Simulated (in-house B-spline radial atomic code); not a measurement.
# No⁸³⁺: ionisation energy by several methods


Program: in-house B-spline radial atomic code version 1. Level of theory: Dirac-Coulomb, several functionals; spherical all-electron atom at the radial basis limit. These are calculated values, not measurements, unless marked.

### 1 The atom as given

- element: nobelium (Z = 102)
- charge: +83
- electrons: 19
- configuration: [Ar] 3d1
- nucleus: Fermi, rms radius 5.899 fm

The outer shells:

[Ar] 3d1
```
[Ar] core
3d [↑ ][  ][  ][  ][  ]
```

The boxes only draw the filling; these runs are spin-restricted and spherical.

### 2 BLYP, a GGA

Settings of the run:

```ini
Z = 102
electrons = 19.0
configuration = [Ar] 3d1
hamiltonian = dirac
method = b88,lyp
spin_polarised = False
nucleus = fermi
rms_radius = 5.8989240695087215
mass_number = 259
atomic_mass = 259.100998364
speed_of_light = 137.035999084
```

Results of the run (chosen fields of its result record, rounded):

```text
{
  "status": "converged",
  "scf [iteration, energy, orbital gradient]": [
    [1, -27775.9637222, 19.3],
    [2, -27842.3639439, 0.805],
    [3, -27842.5919535, 0.377],
    [4, -27842.6415842, 0.176],
    [5, -27842.6553092, 0.0114],
    [6, -27842.6553726, 1.68e-05],
    [7, -27842.6553726, 2.04e-07]
  ],
  "energy [hartree]": {"total": -27842.6553727, "kinetic": 38607.7556903, "nuclear": -68641.3772926, "coulomb": 2487.46955564, "xc": -296.503325961},
  "breit [hartree]": {"gaunt": 51.33578, "retardation": -4.746147, "frequency_dependence": -1.55777},
  "qed [hartree]": {"self_energy": 53.40661, "uehling": -15.93241, "wichmann_kroll": 0.9412027},
  "recoil [hartree]": 0.03734723,
  "total_with_corrections [hartree]": -27759.1707555,
  "orbitals [hartree, bohr; first row names the columns]": [
    ["name", "occ", "eps", "<r>", "<r^2>", "<1/r>", "r_max", "density_at_nucleus", "small_component", "breit_shift", "self_energy", "hyperfine_A/g_I (MHz)"],
    ["1s1/2", 2.0, -5776.4323, 0.01162, 0.00019286, 149.45, 0.0066357, 4805900.0, 0.16278, 26.858, 19.916, 777200000.0],
    ["2s1/2", 2.0, -1344.2032, 0.047534, 0.0027506, 39.067, 0.041016, 925290.0, 0.039679, 3.5985, 3.617, 137170000.0],
    ["2p1/2", 2.0, -1314.3029, 0.037789, 0.0018381, 39.122, 0.028213, 141430.0, 0.039874, 5.7451, 0.72161, 48894000.0],
    ["2p3/2", 4.0, -1072.6785, 0.049226, 0.0029505, 25.92, 0.038434, "-", 0.032291, 3.1344, 0.47081, 2316300.0],
    ["3s1/2", 2.0, -523.18829, 0.11938, 0.016451, 14.824, 0.11352, 248930.0, 0.015224, 0.89594, 0.95135, 36377000.0],
    ["3p1/2", 2.0, -511.48489, 0.11064, 0.014401, 14.76, 0.10384, 43458.0, 0.015166, 1.404, 0.23014, 13617000.0],
    ["3p3/2", 4.0, -446.97424, 0.12838, 0.019157, 11.142, 0.12206, "-", 0.013092, 0.78899, 0.15774, 663430.0],
    ["3d3/2", 0.4, -431.88651, 0.10883, 0.013753, 10.986, 0.091828, "-", 0.012808, 0.61951, 0.0040347, 358360.0],
    ["3d5/2", 0.6, -418.89814, 0.11393, 0.014954, 10.345, 0.096471, "-", 0.012343, 0.39018, 0.029693, 131000.0]
  ],
  "sum_r [bohr^k]": {"-1": 673.3061, "1": 1.47623, "2": 0.1741719},
  "density_at_nucleus [bohr^-3]": 12329990.0,
  "radius_at_0.001 [bohr]": 0.4209,
  "radius_enclosing [bohr]": {"0.5": 0.06342, "0.9": 0.1547, "0.99": 0.2249},
  "slater [hartree]": {
    "F0(3p1/2,3p1/2)": 8.1775,
    "F0(3p1/2,3p3/2)": 7.5008,
    "G2(3p1/2,3p3/2)": 3.3022,
    "F0(3p1/2,3d3/2)": 8.137,
    "G1(3p1/2,3d3/2)": 4.4858,
    "F0(3p1/2,3d5/2)": 7.9522,
    "G3(3p1/2,3d5/2)": 2.8581,
    "F0(3p3/2,3p3/2)": 7.0094,
    "F2(3p3/2,3p3/2)": 3.4386,
    "F0(3p3/2,3d3/2)": 7.4774,
    "F2(3p3/2,3d3/2)": 3.4485,
    "G1(3p3/2,3d3/2)": 3.3911,
    "G3(3p3/2,3d3/2)": 2.308,
    "F0(3p3/2,3d5/2)": 7.3372,
    "F2(3p3/2,3d5/2)": 3.4766,
    "G1(3p3/2,3d5/2)": 3.5356,
    "G3(3p3/2,3d5/2)": 2.4096,
    "F0(3d3/2,3d3/2)": 8.3053,
    "F2(3d3/2,3d3/2)": 4.2432,
    "F0(3d3/2,3d5/2)": 8.1104,
    "F2(3d3/2,3d5/2)": 4.1741,
    "G2(3d3/2,3d5/2)": 4.0008,
    "G4(3d3/2,3d5/2)": 2.5918,
    "F0(3d5/2,3d5/2)": 7.9341,
    "F2(3d5/2,3d5/2)": 4.127,
    "F4(3d5/2,3d5/2)": 2.6763
  },
  "ionisation_energy [hartree]": 427.945215,
  "ionisation_energy_with_corrections [hartree]": 427.565462
}
```

It took 0.5 s on 1 thread, shared host.

The run also solves the next ion with the same method; the record keeps the difference, ionisation_energy. radius_at_0.001 is where the density falls to 0.001 electrons per bohr³.

Radial density 4πr²n(r) and outer radial functions P(r) = rR(r):

```csv
r (bohr),4πr²n,3p3/2,3d5/2
0.000863,34.29,0.0142,0.0001
0.00120,50.13,0.0257,0.0002
0.00167,71.19,0.0462,0.0004
0.00232,97.03,0.0822,0.0011
0.00322,125.4,0.1442,0.0029
0.00447,151.2,0.2481,0.0072
0.00622,166.6,0.4175,0.0177
0.00864,165.1,0.6747,0.0424
0.0120,150.7,1.0332,0.0988
0.0167,143.2,1.4647,0.2219
0.0232,161.8,1.8343,0.4685
0.0323,185.8,1.8665,0.9189
0.0448,160.8,1.1982,1.6081
0.0623,99.00,-0.3322,2.4423
0.0866,85.37,-2.1698,3.0345
0.120,89.21,-3.0739,2.8702
0.167,41.57,-2.3518,1.8563
0.233,5.614,-0.9367,0.7010
0.323,0.1651,-0.1711,0.1310
0.449,0.0006117,-0.0109,0.0091
```

On the record's full grid the radial density has clear maxima near r = 0.0073, 0.032, 0.10 bohr.

### 3 PBEsol, a GGA

Settings: those of step 2 with these lines changed.

```diff
@@ -4,3 +4,3 @@
 hamiltonian = dirac
-method = b88,lyp
+method = pbesol
 spin_polarised = False
```

Main fields:

```text
{
  "status": "converged",
  "iterations": 7,
  "energy [hartree]": {"total": -27833.0424916, "kinetic": 38587.6305786, "nuclear": -68620.8734967, "coulomb": 2487.02384319, "xc": -286.823416783},
  "breit [hartree]": {"gaunt": 51.30971, "retardation": -4.744375, "frequency_dependence": -1.556859},
  "qed [hartree]": {"self_energy": 53.36472, "uehling": -15.91667, "wichmann_kroll": 0.9404843},
  "recoil [hartree]": 0.03733635,
  "total_with_corrections [hartree]": -27749.6081426,
  "orbitals [hartree, bohr; first row names the columns]": [
    ["name", "occ", "eps", "<r>"],
    ["1s1/2", 2.0, -5774.3176, 0.011623],
    ["2s1/2", 2.0, -1343.7609, 0.047546],
    ["2p1/2", 2.0, -1313.9211, 0.037799],
    ["2p3/2", 4.0, -1072.4679, 0.049233],
    ["3s1/2", 2.0, -523.05307, 0.1194],
    ["3p1/2", 2.0, -511.37028, 0.11065],
    ["3p3/2", 4.0, -446.89824, 0.12839],
    ["3d3/2", 0.4, -431.82448, 0.10884],
    ["3d5/2", 0.6, -418.84092, 0.11394]
  ],
  "sum_r [bohr^k]": {"-1": 673.1045, "1": 1.476428, "2": 0.1742101},
  "ionisation_energy [hartree]": 427.883525,
  "ionisation_energy_with_corrections [hartree]": 427.503908
}
```

Wall time 0.44 s (1 thread, shared host).

### 4 BP86, a GGA

Settings: those of step 3 with these lines changed.

```diff
@@ -4,3 +4,3 @@
 hamiltonian = dirac
-method = pbesol
+method = b88,p86
 spin_polarised = False
```

Main fields:

```text
{
  "status": "converged",
  "iterations": 7,
  "energy [hartree]": {"total": -27843.4594825, "kinetic": 38608.7445796, "nuclear": -68642.4188142, "coulomb": 2487.52920663, "xc": -297.314454505},
  "breit [hartree]": {"gaunt": 51.3375, "retardation": -4.746329, "frequency_dependence": -1.557921},
  "qed [hartree]": {"self_energy": 53.40752, "uehling": -15.93269, "wichmann_kroll": 0.9412184},
  "recoil [hartree]": 0.03734838,
  "total_with_corrections [hartree]": -27759.9728316,
  "orbitals [hartree, bohr; first row names the columns]": [
    ["name", "occ", "eps", "<r>"],
    ["1s1/2", 2.0, -5776.5545, 0.01162],
    ["2s1/2", 2.0, -1344.2267, 0.047532],
    ["2p1/2", 2.0, -1314.3426, 0.037787],
    ["2p3/2", 4.0, -1072.6949, 0.049225],
    ["3s1/2", 2.0, -523.22922, 0.11938],
    ["3p1/2", 2.0, -511.51404, 0.11064],
    ["3p3/2", 4.0, -447.01106, 0.12837],
    ["3d3/2", 0.4, -431.8974, 0.10883],
    ["3d5/2", 0.6, -418.91099, 0.11393]
  ],
  "sum_r [bohr^k]": {"-1": 673.3164, "1": 1.476165, "2": 0.1741484},
  "ionisation_energy [hartree]": 427.956136,
  "ionisation_energy_with_corrections [hartree]": 427.576312
}
```

Wall time 0.44 s (1 thread, shared host).

### 5 All methods side by side

| method | rung | total energy (hartree) | ΔSCF (eV) | with Breit, QED, recoil (eV) | −ε highest (eV) | corrected ΔSCF less tabulated (eV) |
| --- | --- | --- | --- | --- | --- | --- |
| BLYP | GGA | -27842.6554 | 11645.0 | 11634.6 | 11398.8 (3d5/2) | -205.4 |
| PBEsol | GGA | -27833.0425 | 11643.3 | 11633.0 | 11397.2 (3d5/2) | -207.0 |
| BP86 | GGA | -27843.4595 | 11645.3 | 11634.9 | 11399.1 (3d5/2) | -205.1 |

Tables give 11840 ± 190 eV (tabulated theoretical; NIST Atomic Spectra Database) for the ionisation energy. BP86 misses by -205.1 eV, the least, and PBEsol by -207.0 eV (1.7 %), the most. All methods miss on the same side by much the same amount, which points to something that they share, not to the functionals. Open shells are averaged spherically here, while tables refer to the lowest levels.

Members of this set that are not shown: 1 used exact exchange with fractional occupations of an open shell, which is unsound here.

What each method cost (CPU seconds, one thread, shared host; runs marked * also made radial tables):

| method | CPU time | miss (eV) |
| --- | --- | --- |
| PBEsol | 0.44 s | -207.0 |
| BP86 | 0.44 s | -205.1 |
| BLYP* | 0.5 s | -205.4 |
